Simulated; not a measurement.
# B₂FH₅Si: single points with varied inputs

Aim: run B₂FH₅Si under a spread of inputs, and see what each costs and gives.

Computed with an electronic-structure code, Gaussian basis. Level: the settings change from run to run.

**1. The geometry**

The structure was relaxed beforehand with PBE0-D4 in a triple-zeta def2 set.

9 atoms, charge 0, spin multiplicity 1.

Atoms are counted from 1 here; the program's logs count them from 0.

Bond lengths: B1–B2 1.612 Å, B1–H5 1.200 Å, B1–H6 1.200 Å, B2–Si3 2.005 Å, B2–H7 1.201 Å, Si3–F4 1.607 Å, Si3–H8 1.489 Å, Si3–H9 1.489 Å. Angles: B2–B1–H5 121.9°, B2–B1–H6 121.8°, H5–B1–H6 116.3°, B1–B2–Si3 122.6°, B1–B2–H7 124.2°, Si3–B2–H7 113.2°, B2–Si3–F4 113.3°, B2–Si3–H8 109.9°, B2–Si3–H9 109.9°, F4–Si3–H8 107.2°, F4–Si3–H9 107.1°, H8–Si3–H9 109.4°.

**2. BCCD(T)/def2-SVP**

Set apart from the defaults: finite nuclei, 1 DIIS vectors.

The input, in.yaml:

```yaml
crystal:
  periodic: [false, false, false]
  atoms:
    - {symbol: B, position_ang: [-0.767270, 1.100358, -1.151412]}
    - {symbol: B, position_ang: [0.442511, 0.649092, -0.185576]}
    - {symbol: Si, position_ang: [0.396161, -1.044143, 0.887093]}
    - {symbol: F, position_ang: [-0.955995, -1.889408, 0.684290]}
    - {symbol: H, position_ang: [-0.824821, 0.753293, -2.298804]}
    - {symbol: H, position_ang: [-1.686195, 1.759272, -0.749313]}
    - {symbol: H, position_ang: [1.453665, 1.277771, -0.031742]}
    - {symbol: H, position_ang: [1.528441, -1.925480, 0.490731]}
    - {symbol: H, position_ang: [0.502104, -0.726954, 2.337632]}
basis:
  gaussian: {orbitals: def2-SVP, nuclear_model: gaussian}
hamiltonian: {xc: {name: HF}}
correlation: {method: bccd_t, diis_vectors: 1}
```

Command:

```sh
$ dft run in.yaml --threads 2 --pin off --events-out ev --progress --plain --max-ram 4352MiB
```

The log of the run, cut to the lines that bear on the results:

```text
Functional definition: HF
  name "HF"
  cite "Fock, Z. Phys. 61, 126 (1930) doi:10.1007/BF01340294"
  parent pbe
[...]
841 factors; integrals over basis functions are off by at most 1.2e-3 eV
[...]
mean field -11984.88114379 eV, -440.4362583900 hartree, gradient 6.3e-6 eV, S^2 0.000000; 0 other end points of the search recorded, 0 dependent functions left out
8 core orbitals not correlated: weight in the atoms' cores, before any rotation towards them, 1.000 or more for the frozen orbitals, at most 0.000 for the correlated occupied ones
reference -11984.88114379 eV, -440.4362583900 hartree; 11, 11 occupied and 66, 66 virtual orbitals, 841 factors
second order -12.00124370 eV of doubles, -0.00000000 eV of singles
cycle   1  -12.94230749 eV  change   -9.4e-1 eV  update   9.0e-2
[...]
cycle  16  -13.40166003 eV  change   -1.3e-5 eV  update   1.9e-5
perturbative correction -0.30754378 eV, -0.0113020255 hartree
Total energy: -11998.59034760 eV, -440.9400623375 hartree
```

Run time: 4.2 s. Hardware: 2 threads of Arm Neoverse V1, shared host.

**3. revPBE/6-31G**

Set apart from the defaults: density fitting with def2-universal-jkfit, D3(BJ) with three-body dispersion, high accuracy, the search for lower states set to light.

in.yaml, as its differences from that of step 2:

```diff
@@ -13,4 +13,6 @@
 basis:
-  gaussian: {orbitals: def2-SVP, nuclear_model: gaussian}
-hamiltonian: {xc: {name: HF}}
-correlation: {method: bccd_t, diis_vectors: 1}
+  gaussian: {orbitals: 6-31G, fitting: {mean_field: def2-universal-jkfit}}
+hamiltonian: {xc: {name: revPBE}, dispersion: d3bjatm}
+accuracy: high
+scf: {lower_state_search: light}
+output: {forces: true}
```

Same command.

The log of the run, cut to the lines that bear on the results:

```text
Functional definition: revPBE
  name "revPBE"
  cite "Zhang & Yang, Phys. Rev. Lett. 80, 890 (1998) doi:10.1103/PhysRevLett.80.890"
  cite "Perdew, Burke & Ernzerhof, Phys. Rev. Lett. 77, 3865 (1996) doi:10.1103/PhysRevLett.77.3865"
[...]
445 factors; integrals over basis functions are off by at most 7.6e-2 eV
[...]
mean field -12022.58119079 eV, -441.8217095634 hartree, gradient 3.1e-8 eV, S^2 0.000000; 0 other end points of the search recorded, 0 dependent functions left out
[...]
reference -12022.58119537 eV, -441.8217097315 hartree; 19, 19 occupied and 31, 31 virtual orbitals, 445 factors
Total energy: -12022.94895996 eV, -441.8352248311 hartree
Atom 0 at    -0.767270     1.100358    -1.151412 Å, force     0.113238    -0.034480     0.086701 eV/Å
Atom 1 at     0.442511     0.649092    -0.185576 Å, force    -0.014494     0.133486    -0.097953 eV/Å
Atom 2 at     0.396161    -1.044143     0.887093 Å, force     2.869168     1.987177     0.306214 eV/Å
Atom 3 at    -0.955995    -1.889408     0.684290 Å, force    -3.527508    -2.177727    -0.547217 eV/Å
Atom 4 at    -0.824821     0.753293    -2.298804 Å, force    -0.044729    -0.059242    -0.263755 eV/Å
Atom 5 at    -1.686195     1.759272    -0.749313 Å, force    -0.223579     0.148854     0.056436 eV/Å
Atom 6 at     1.453665     1.277771    -0.031742 Å, force     0.208694     0.109713     0.045504 eV/Å
Atom 7 at     1.528441    -1.925480     0.490731 Å, force     0.505192    -0.282184    -0.145329 eV/Å
Atom 8 at     0.502104    -0.726954     2.337632 Å, force     0.114018     0.174404     0.559398 eV/Å
Dipole moment:     0.312088     0.268631    -0.000930 e Å
```

Wall time 1.9 s (2 threads of Arm Neoverse V1, shared host).

Largest force 4.182 eV/Å, dipole 1.98 D.

**4. B3LYP/6-31++G****

Set apart from the defaults: a grid of angular degree 23, D4 dispersion.

in.yaml, as its differences from that of step 3:

```diff
@@ -13,6 +13,4 @@
 basis:
-  gaussian: {orbitals: 6-31G, fitting: {mean_field: def2-universal-jkfit}}
-hamiltonian: {xc: {name: revPBE}, dispersion: d3bjatm}
-accuracy: high
-scf: {lower_state_search: light}
+  gaussian: {orbitals: "6-31++G**", final_grid: {core_spheres: 8, valence_spheres: 7, degree: 23}}
+hamiltonian: {xc: {name: B3LYP}, dispersion: d4}
 output: {forces: true}
```

The command is unchanged.

The log of the run, cut to the lines that bear on the results:

```text
Functional definition: B3LYP
  name "B3LYP"
  cite "Stephens, Devlin, Chabalowski & Frisch, J. Phys. Chem. 98, 11623 (1994) doi:10.1021/j100096a001"
  cite "Becke, Phys. Rev. A 38, 3098 (1988) doi:10.1103/PhysRevA.38.3098"
  cite "Lee, Yang & Parr, Phys. Rev. B 37, 785 (1988) doi:10.1103/PhysRevB.37.785"
  cite "Vosko, Wilk & Nusair, Can. J. Phys. 58, 1200 (1980) doi:10.1139/p80-159"
[...]
957 factors; integrals over basis functions are off by at most 1.5e-3 eV
[...]
mean field -12029.02854454 eV, -442.0586454436 hartree, gradient 7.9e-6 eV, S^2 0.000000; 0 other end points of the search recorded, 0 dependent functions left out
[...]
reference -12029.02892525 eV, -442.0586594343 hartree; 19, 19 occupied and 91, 91 virtual orbitals, 957 factors
Total energy: -12029.26634300 eV, -442.0673843756 hartree
Atom 0 at    -0.767270     1.100358    -1.151412 Å, force    -0.173190     0.068292    -0.139225 eV/Å
Atom 1 at     0.442511     0.649092    -0.185576 Å, force     0.182518     0.067510     0.054168 eV/Å
Atom 2 at     0.396161    -1.044143     0.887093 Å, force     0.888873     0.442312     0.208566 eV/Å
Atom 3 at    -0.955995    -1.889408     0.684290 Å, force    -0.880066    -0.540550    -0.138573 eV/Å
Atom 4 at    -0.824821     0.753293    -2.298804 Å, force    -0.009386     0.011662     0.014604 eV/Å
Atom 5 at    -1.686195     1.759272    -0.749313 Å, force     0.007580    -0.008902    -0.017409 eV/Å
Atom 6 at     1.453665     1.277771    -0.031742 Å, force    -0.023619    -0.011521    -0.004849 eV/Å
Atom 7 at     1.528441    -1.925480     0.490731 Å, force     0.001103    -0.011293     0.015519 eV/Å
Atom 8 at     0.502104    -0.726954     2.337632 Å, force     0.006188    -0.017510     0.007199 eV/Å
Dipole moment:     0.260550     0.234976    -0.007721 e Å
```

Wall time 1.7 s (2 threads of Arm Neoverse V1, shared host).

Largest force 1.042 eV/Å, dipole 1.69 D.

**5. r2SCAN50/def2-SVPD**

This run has density fitting with def2-universal-jkfit, a point charge of 1.00 e beside it, D3(BJ) with three-body dispersion, the search for lower states set to full.

in.yaml, as its differences from that of step 4:

```diff
@@ -13,4 +13,5 @@
 basis:
-  gaussian: {orbitals: "6-31++G**", final_grid: {core_spheres: 8, valence_spheres: 7, degree: 23}}
-hamiltonian: {xc: {name: B3LYP}, dispersion: d4}
+  gaussian: {orbitals: def2-SVPD, fitting: {mean_field: def2-universal-jkfit}, point_charges: [{charge: 1.00, position_ang: [6.342, 0.502, -0.712]}]}
+hamiltonian: {xc: {name: r2SCAN50}, dispersion: d3bjatm}
+scf: {lower_state_search: full}
 output: {forces: true}
```

The command is unchanged.

The log of the run, cut to the lines that bear on the results:

```text
Functional definition: r2SCAN50
  name "r2SCAN50"
  cite "Bursch, Neugebauer, Ehlert & Grimme, J. Chem. Phys. 156, 134105 (2022) doi:10.1063/5.0086040"
  cite "Furness, Kaplan, Ning, Perdew & Sun, J. Phys. Chem. Lett. 11, 8208 (2020) doi:10.1021/acs.jpclett.0c02405"
  cite "Furness, Kaplan, Ning, Perdew & Sun, J. Phys. Chem. Lett. 11, 9248 (2020) doi:10.1021/acs.jpclett.0c03077"
  parent r2scan
[...]
445 factors; integrals over basis functions are off by at most 3.4e-1 eV
[...]
mean field -12018.79977279 eV, -441.6827450148 hartree, gradient 3.1e-5 eV, S^2 0.000000; 0 other end points of the search recorded, 0 dependent functions left out
[...]
reference -12018.79978124 eV, -441.6827453256 hartree; 19, 19 occupied and 108, 108 virtual orbitals, 445 factors
Total energy: -12018.85507118 eV, -441.6847771934 hartree
Atom 0 at    -0.767270     1.100358    -1.151412 Å, force    -0.413320     0.141744    -0.287501 eV/Å
Atom 1 at     0.442511     0.649092    -0.185576 Å, force     0.262364    -0.212035     0.300457 eV/Å
Atom 2 at     0.396161    -1.044143     0.887093 Å, force     0.371143     0.287744     0.246515 eV/Å
Atom 3 at    -0.955995    -1.889408     0.684290 Å, force    -0.398445    -0.269334    -0.114733 eV/Å
Atom 4 at    -0.824821     0.753293    -2.298804 Å, force     0.041598    -0.005060     0.003120 eV/Å
Atom 5 at    -1.686195     1.759272    -0.749313 Å, force     0.045079    -0.011258     0.019923 eV/Å
Atom 6 at     1.453665     1.277771    -0.031742 Å, force     0.081225     0.069578    -0.043261 eV/Å
Atom 7 at     1.528441    -1.925480     0.490731 Å, force    -0.020968     0.039675     0.010490 eV/Å
Atom 8 at     0.502104    -0.726954     2.337632 Å, force     0.031717    -0.037479    -0.136015 eV/Å
Dipole moment:     0.075359     0.228446     0.000214 e Å
```

Run time: 3.8 s. Hardware: 2 threads of Arm Neoverse V1, shared host.

Largest force 0.530 eV/Å, dipole 1.16 D.

**6. RPBE/STO-3G**

This run has density fitting with def2-universal-jkfit, D3(BJ) with three-body dispersion.

in.yaml, as its differences from that of step 5:

```diff
@@ -13,5 +13,4 @@
 basis:
-  gaussian: {orbitals: def2-SVPD, fitting: {mean_field: def2-universal-jkfit}, point_charges: [{charge: 1.00, position_ang: [6.342, 0.502, -0.712]}]}
-hamiltonian: {xc: {name: r2SCAN50}, dispersion: d3bjatm}
-scf: {lower_state_search: full}
+  gaussian: {orbitals: STO-3G, fitting: {mean_field: def2-universal-jkfit}}
+hamiltonian: {xc: {name: RPBE}, dispersion: d3bjatm}
 output: {forces: true}
```

The command is unchanged.

The log of the run, cut to the lines that bear on the results:

```text
Functional definition: RPBE
  name "RPBE"
  cite "Hammer, Hansen & Nørskov, Phys. Rev. B 59, 7413 (1999) doi:10.1103/PhysRevB.59.7413"
  cite "Perdew, Burke & Ernzerhof, Phys. Rev. Lett. 77, 3865 (1996) doi:10.1103/PhysRevLett.77.3865"
[...]
445 factors; integrals over basis functions are off by at most 7.5e-3 eV
[...]
mean field -11878.83263797 eV, -436.5390476836 hartree, gradient 2.6e-5 eV, S^2 0.000000; 0 other end points of the search recorded, 0 dependent functions left out
[...]
reference -11878.83265811 eV, -436.5390484236 hartree; 19, 19 occupied and 10, 10 virtual orbitals, 445 factors
Total energy: -11879.72186470 eV, -436.5717261630 hartree
Atom 0 at    -0.767270     1.100358    -1.151412 Å, force     0.173389    -0.014645     0.107731 eV/Å
Atom 1 at     0.442511     0.649092    -0.185576 Å, force     0.098474     0.117258    -0.025604 eV/Å
Atom 2 at     0.396161    -1.044143     0.887093 Å, force     1.643500     1.009534     0.260056 eV/Å
Atom 3 at    -0.955995    -1.889408     0.684290 Å, force    -1.835801    -1.149377    -0.274545 eV/Å
Atom 4 at    -0.824821     0.753293    -2.298804 Å, force    -0.012161     0.096727     0.350586 eV/Å
Atom 5 at    -1.686195     1.759272    -0.749313 Å, force     0.257109    -0.218558    -0.135452 eV/Å
Atom 6 at     1.453665     1.277771    -0.031742 Å, force    -0.365444    -0.189642    -0.079109 eV/Å
Atom 7 at     1.528441    -1.925480     0.490731 Å, force    -0.127245     0.347035     0.163623 eV/Å
Atom 8 at     0.502104    -0.726954     2.337632 Å, force     0.168180     0.001668    -0.367287 eV/Å
Dipole moment:     0.121192    -0.013358     0.076040 e Å
```

Run time: 0.55 s. Hardware: 2 threads of Arm Neoverse V1, shared host.

Largest force 2.183 eV/Å, dipole 0.69 D.

(Continued in part 2 of 2.)
